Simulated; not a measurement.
# NiI2: the structure under pressure, part 3 of 4

The task, for NiI2: follow the structure under pressure.

DFT PBE+U+D3(BJ), scalar-relativistic, plane waves, PAW.

**5. Relaxing cell and atoms: 15 GPa**

The COD entry's cell or inner coordinates are ideal or old and differ from later refinements, so a difference from it is no clean test against experiment.

It takes the final geometry of step 4.

input.yaml reads:

```yaml
crystal:
  lattice:
    - [3.716221189, 0.0, 0.0]
    - [-1.8581105945, 3.2183477189, 4.7765e-06]
    - [0.0, 2.1455826043, 11.5257481171]
  atoms:
    - { symbol: Ni, position: [0.0, 0.0, 0.0], spin: 2.0 }
    - { symbol: Ni, position: [0.5, 0.0, 0.5], spin: -2.0 }
    - { symbol: I, position: [0.3766963218, 0.7533926436, 0.8699120429] }
    - { symbol: I, position: [0.8766963138, 0.7533926275, 0.3699120697] }
    - { symbol: I, position: [0.1233036862, 0.2466073725, 0.6300879303] }
    - { symbol: I, position: [0.6233036782, 0.2466073564, 0.1300879571] }
magnetization:
  spin_polarized: true
scf:
  occupations: { method: gaussian, width: 0.02 }
output:
  forces: true
  stress: true
  populations: true
  write_density: true
  write_potential: true
  elf: true
  volumetric_format: npy
hamiltonian:
  dispersion: d3bj
  hubbard: { sites: [{ species: Ni, l: d, u_eff: 3.0 }] }
  xc: pbe
relax:
  f_tol: 0.01
  cell: { stress_tol: 0.05, p_target: 15 }
kpoints:
  mp_grid: { grid: [9, 9, 3] }
```

Launch:

```console
dft run input.yaml --threads 4 --pin off --max-ram 10240MiB --backend cpu --events-out ev --progress --plain --runs-dir out
```

Standard output:

```text
Warning: the atoms were moved onto the symmetric positions of the space group found under crystal.symmetry.tolerance 1.0e-5 (fractional; no operation is sought that the atoms, as they stand in a round, miss by more than twice it, and no atom is moved by as much as it), and the run uses the moved positions. Before a round's move an operation carried an atom to 3.76e-6 Å from where it should land, the largest such distance. Atom 3 (counting from 0) moved farthest, by 2.17e-6 Å; the longest move in fractions of the cell, of whichever atom, is 0.07 of the tolerance, in 1 round. To run the atoms as typed, lower crystal.symmetry.tolerance until the operations that they miss are no longer found, or set crystal.symmetry.detect: false (a key that needs symmetry detection or time reversal refuses this as the deck is read). The positions used, in the order of the run's atom list: position: [0.0, 0.0, 0.0]; position: [0.5, 0.0, 0.5]; position: [0.3766959857, 0.7533919714, 0.8699120429]; position: [0.8766959767666667, 0.7533919535333333, 0.3699120697]; position: [0.12330402323333334, 0.24660804646666665, 0.6300879303]; position: [0.6233040143, 0.24660802860000006, 0.1300879571]; The lattice was moved too: crystal.lattice misses the space group found at crystal.symmetry.tolerance 1.0e-5 in a digit that the deck types, which is why this is a warning: making the lattice exact moves one of its numbers by a whole unit of that number's last typed decimal, or more. The operation that it misses by the most changes a squared length by the fraction 6.05e-6. The run uses the lattice that is a stretch of the typed one, with no rotation, onto the one that keeps every operation to a double's rounding (on a very oblique basis the stretch itself rounds by more); the deck's lattice vector that moved farthest moved by 1.95e-5 Å. To run the lattice as typed, set crystal.symmetry.tolerance under 6.04e-6, the least fraction by which an operation that the lattice misses changes a squared length (the same key also sets how far an atom may lie from its image, so lowering it can lose operations that the atoms keep only within it), or set crystal.symmetry.detect: false, as for the atoms. crystal.lattice made exact, in Å and degrees: [[3.7162245163562693, 0.0, 0.0], [-1.8581122581781346, 3.2183448373310677, -4.920823152595769e-8], [0.0, 2.145563401115084, 11.525744899974399]]. Pasted over the deck's crystal.lattice, beside positions in fractional coordinates, it runs the same cell (given as lengths and angles, that cell in the form's own orientation, a rigid turn of the misfit's size from the one run here, for which a checkpoint.post_process_only pass over this run's state can be refused: where this run relaxes nothing, give such a pass this deck's own crystal.lattice, as typed; behind a relaxation, as crystal.lattice, the state's own cell, identity.cell in its checkpoint.json), and a matrix so pasted ends this notice, except on a very skew basis of the lattice, where the rounding of the pasted numbers themselves can read as a misfit: the cell is then moved again, and that move is told again. The lattice as run is in this notice's lattice.as_run_ang field (Run.prep()["deck_notices"] in Python, the deck_notice line of an events file, deck_notices of dft run --dry-run=json, or deck_notices in record.json in the deck's checkpoint.write directory).
[... 143 lines left out ...]
[... 11 lines left out ...]
SCF 1 converged in 25 iterations: F = -41730.850843 eV  dr2 = 7.56e-9
Symmetry: 1 space group operations
k-points: 122 of 243 (time reversal used)
[... 2 lines left out ...]
spin=Collinear: Kerker preconditioning applied to the charge; magnetization (m = ρ↑ − ρ↓) channel mixes plain (no charge-response kernel on spin).
[... 21 lines left out ...]
SCF 2 converged in 20 iterations: F = -41730.850843 eV  dr2 = 3.61e-8
a single-point calculation of the run's input, under the relaxation's own `scf.mixing.negative_modes` where the relaxation goes by `scf.lower_state_search: light` itself or types `scf.max_iter`, was made at the relaxed geometry, from the atoms, with one SCF from other starting moments behind it, in 45 SCF iterations in all. It converged +0.0 meV from the relaxation's final energy, with moments (1.11, -1.11, 0.16, -0.16, -0.16, 0.16 Bohr magnetons, atom by atom), which does not count as lower, and the relaxation's result stands. No further magnetic order was relaxed to its end, and one can end lower (see `relax.adjacent_minimum`).
SCF converged after 9 iterations
Magnetization: 0.0000 μB (52.0000 up, 52.0000 down)
Absolute magnetization: 3.4497 μB (∫|ρ↑−ρ↓|, with the PAW one-centre terms)
Spin contamination: 1.6900 ħ² per cell (⟨S²⟩ above its minimum at these occupations)
Per-site moments (μB) at R_I (Å): [(1.1131315287623509, 1.0640184775255603), (-1.1131316939567615, 1.064018756216418), (0.15634328907817055, 1.0640184775255603), (-0.15634335812396258, 1.064018756216418), (-0.15634335812396244, 1.064018756216418), (0.1563432890781708, 1.064018477525561)]
Free energy (F): -41730.850843 eV
Harris-Foulkes:  -41730.850843 eV  (|F-HF|=1.46e-11)
Internal energy: -41730.850841 eV  (E = F + TS)
E sigma→0 (E₀):  -41730.850842 eV
Entropy (-TS):   -0.000002 eV (-0.000 meV/atom)
Fermi energy:    13.482329 eV
--- Per-component energies (eV) ---
  E_band       = -1868.112275
  E_kinetic    = 1336.637352
  E_local      = -15549.574698  (includes V_loc(G=0)·N_el)
  E_nonlocal   = 924.798341
  E_hartree    = 7458.601919
  E_xc         = -687.059590
  E_vxc        = -740.409841  (∫ρ·V_xc dr)
  E_hubbard    = 1.869228  (on-site DFT+U / exact-exchange correction)
  E_vhub       = -22.597414  (the Hubbard potential's part of the band-sum identity)
  E_paw        = -22535.146439  (= ΣΔE_a)
  E_vpaw       = -2734.170974  (= ΣTr[D̂ρ^β])
  E_aug_tail   = 0.001177  (compensation charges beyond the density's cutoff)
  E_ewald      = -12678.159284
  E_disp       = -2.818847  (pairwise vdW)
  E_smearing   = -0.000002  (= −TS)
  E_closure    = 0.000000  (closes the sum)
  Σ components = -41730.850843   (vs F -41730.850843, Δ=0.00e0)
--- Forces (eV/Å), atoms counted from 1 ---
  atom   1  Ni     0.00000000     0.00000000     0.00000000
  atom   2  Ni     0.00000000     0.00000000     0.00000000
  atom   3  I      0.00000000    -0.00000605    -0.00242027
  atom   4  I      0.00000000    -0.00000609    -0.00240928
  atom   5  I      0.00000000     0.00000609     0.00240928
  atom   6  I      0.00000000     0.00000605     0.00242027
  max |Σ_I F_I| component: 4.34e-19 eV/Å
--- Stress (GPa, compression-positive) ---
       15.017803       0.000000       0.000000
        0.000000      15.017972      -0.000051
        0.000000      -0.000051      15.018062
  P = ⅓ Tr σ = 15.0179 GPa (150.179 kbar)
--- Band table (eV; the first three rows and the last of 140) ---
[... 4 lines left out ...]
--- Relaxed structure (6 steps of the walk, 5 accepted, 1 SCFs on fresh bases) ---
  F+E_penalty+E_count = -41730.85084301 eV   max|allowed force component| = 2.420e-3 eV/Å   (the final SCF, on the basis selected at the relaxed cell)
  cell:  # Å, volume = 129.9821 Å³
    - [3.6516316361097583, 0.0, 0.0]
    - [-1.8258158180548791, 3.162433193909545, 8.474637120509156e-6]
    - [0.0, 2.1083194911248957, 11.255777420112368]
  atoms:
    - { symbol: Ni, position: [2.103462065016238e-20, 4.206924130032476e-20, -6.310385676739688e-20] }
    - { symbol: Ni, position: [0.5, 0.0, 0.49999999999999994] }
    - { symbol: I, position: [0.37734475940650125, 0.7546895188130025, 0.8679648496957079] }
    - { symbol: I, position: [0.8773447953594697, 0.7546895907189394, 0.36796474684611896] }
    - { symbol: I, position: [0.12265520464053037, 0.24531040928106074, 0.632035253153881] }
    - { symbol: I, position: [0.6226552405934987, 0.24531048118699744, 0.13203515030429236] }
--- Löwdin populations: 6 sites ---
  site symbol       q [e]    m [muB]
     0     Ni     17.4342     1.0502
     1     Ni     17.4342    -1.0502
     2      I     17.1261     0.3259
     3      I     17.1261    -0.3259
     4      I     17.1261    -0.3259
     5      I     17.1261     0.3259
  spilling = 0.006031 (of n_electrons = 104.000000)
```

Wall time 3.7 min (4 threads of Intel Xeon 6975P-C (Granite Rapids), shared host); peak memory 1.9 GiB.

Step by step:

```
step  energy from step 1 (eV/cell)  largest force component (eV/Å)  pressure (GPa)  volume (Å³)
   1                        0.0000                          0.0036           10.03       137.85
   2                        1.8645                          1.4433           20.91       120.84
   3                        0.4915                          0.0583           14.03       131.29
   4                        0.5949                          0.0859           14.79       130.15
   5                        0.6021                          0.0019           14.93       130.04
   6                        0.6064                          0.0025           15.01       129.98
   7                        0.6086                          0.0024           15.02       129.98
   7                        0.6086                          0.0024           15.02       129.98
```

Step 1 is the start. Step 7 repeats the geometry before it on a plane-wave basis chosen anew for that cell, so its energy need not be comparable with the rows above. Step 2 was tried and not accepted.

«Before» is this run's own start.

|  | before | after | change |
| --- | --- | --- | --- |
| a (Å) | 3.716 | 3.652 | -1.7 % |
| b (Å) | 3.716 | 3.652 | -1.7 % |
| c (Å) | 11.724 | 11.452 | -2.3 % |
| α (°) | 80.88 | 80.83 | -0.1 % |
| volume (Å³/atom) | 22.97 | 21.66 | -5.7 % |
| shortest distance (Å) | 2.618 | 2.579 | -1.5 % |
| space group (0.01 Å) | R-3m | R-3m | same |

Site by site:

```tsv
atom	moment in the atom's sphere (μB)	Löwdin electrons
Ni1	1.11	17.43
Ni2	-1.11	17.43
I3	0.16	17.13
I4	-0.16	17.13
I5	-0.16	17.13
I6	0.16	17.13
```

The Löwdin counts miss 0.63 of the 104 electrons, which the atomic orbitals do not span, so they are no charges.

Density in a lattice plane of the grid's cell (edges 3.65 and 11.45 Å, at 0.000 of the third edge), which holds Ni.

Ten even steps from ' ' (0.07 e/Å³) to '@' (60.88 e/Å³):
```
                
                
                
                
                
                
                
                
                
      ..@@..    
                
                
                
                
                
                
                
                
                
@@::          ::
```
Columns run along the first of these edges and rows up along the second, over one cell in 8 and 20 even steps from the bottom left corner. Atoms in the plane (fractional): Ni at (0.00, 1.00), Ni at (0.50, 0.50).

ELF in the same plane.

Values, 12 rows by 6 columns:
```
0.19 0.22 0.65 0.61 0.65 0.22
0.06 0.43 0.66 0.63 0.66 0.43
0.50 0.27 0.27 0.49 0.27 0.27
0.63 0.66 0.44 0.07 0.44 0.66
0.61 0.65 0.22 0.19 0.22 0.65
0.14 0.16 0.32 0.71 0.32 0.16
0.61 0.65 0.22 0.19 0.22 0.65
0.63 0.66 0.44 0.07 0.44 0.66
0.50 0.27 0.27 0.49 0.27 0.27
0.06 0.43 0.66 0.63 0.66 0.43
0.19 0.22 0.65 0.61 0.65 0.22
0.73 0.32 0.16 0.14 0.16 0.32
```
Columns run along the first of these edges and rows up along the second, over one cell in 6 and 12 even steps from the bottom left corner. Atoms in the plane (fractional): Ni at (0.00, 1.00), Ni at (0.50, 0.50).

Both are smooth fields of the valence electrons: close to the nuclei they are not physical.

Spin density (up less down) in a lattice plane of the grid's cell (edges 3.65 and 11.45 Å, at 0.000 of the third edge), which holds Ni.

Ten even steps from '0' (-4.27 e/Å³) to '9' (4.70 e/Å³):
```
44444444
44444444
44444444
44444444
44444444
44444444
44444444
44444444
44444444
44440444
44444444
44444444
44444444
44444444
44444444
44444444
44444444
44444444
44444444
95444445
```
Columns run along the first of these edges and rows up along the second, over one cell in 8 and 20 even steps from the bottom left corner. Atoms in the plane (fractional): Ni at (0.00, 1.00), Ni at (0.50, 0.50).

Outside the cores ELF peaks at 0.72 beside I, off the lines to its neighbours, 1.2 Å from I; 0.69 on the I–Ni line, 1.1 Å from I.

(Part 3 of 4 ends here.)
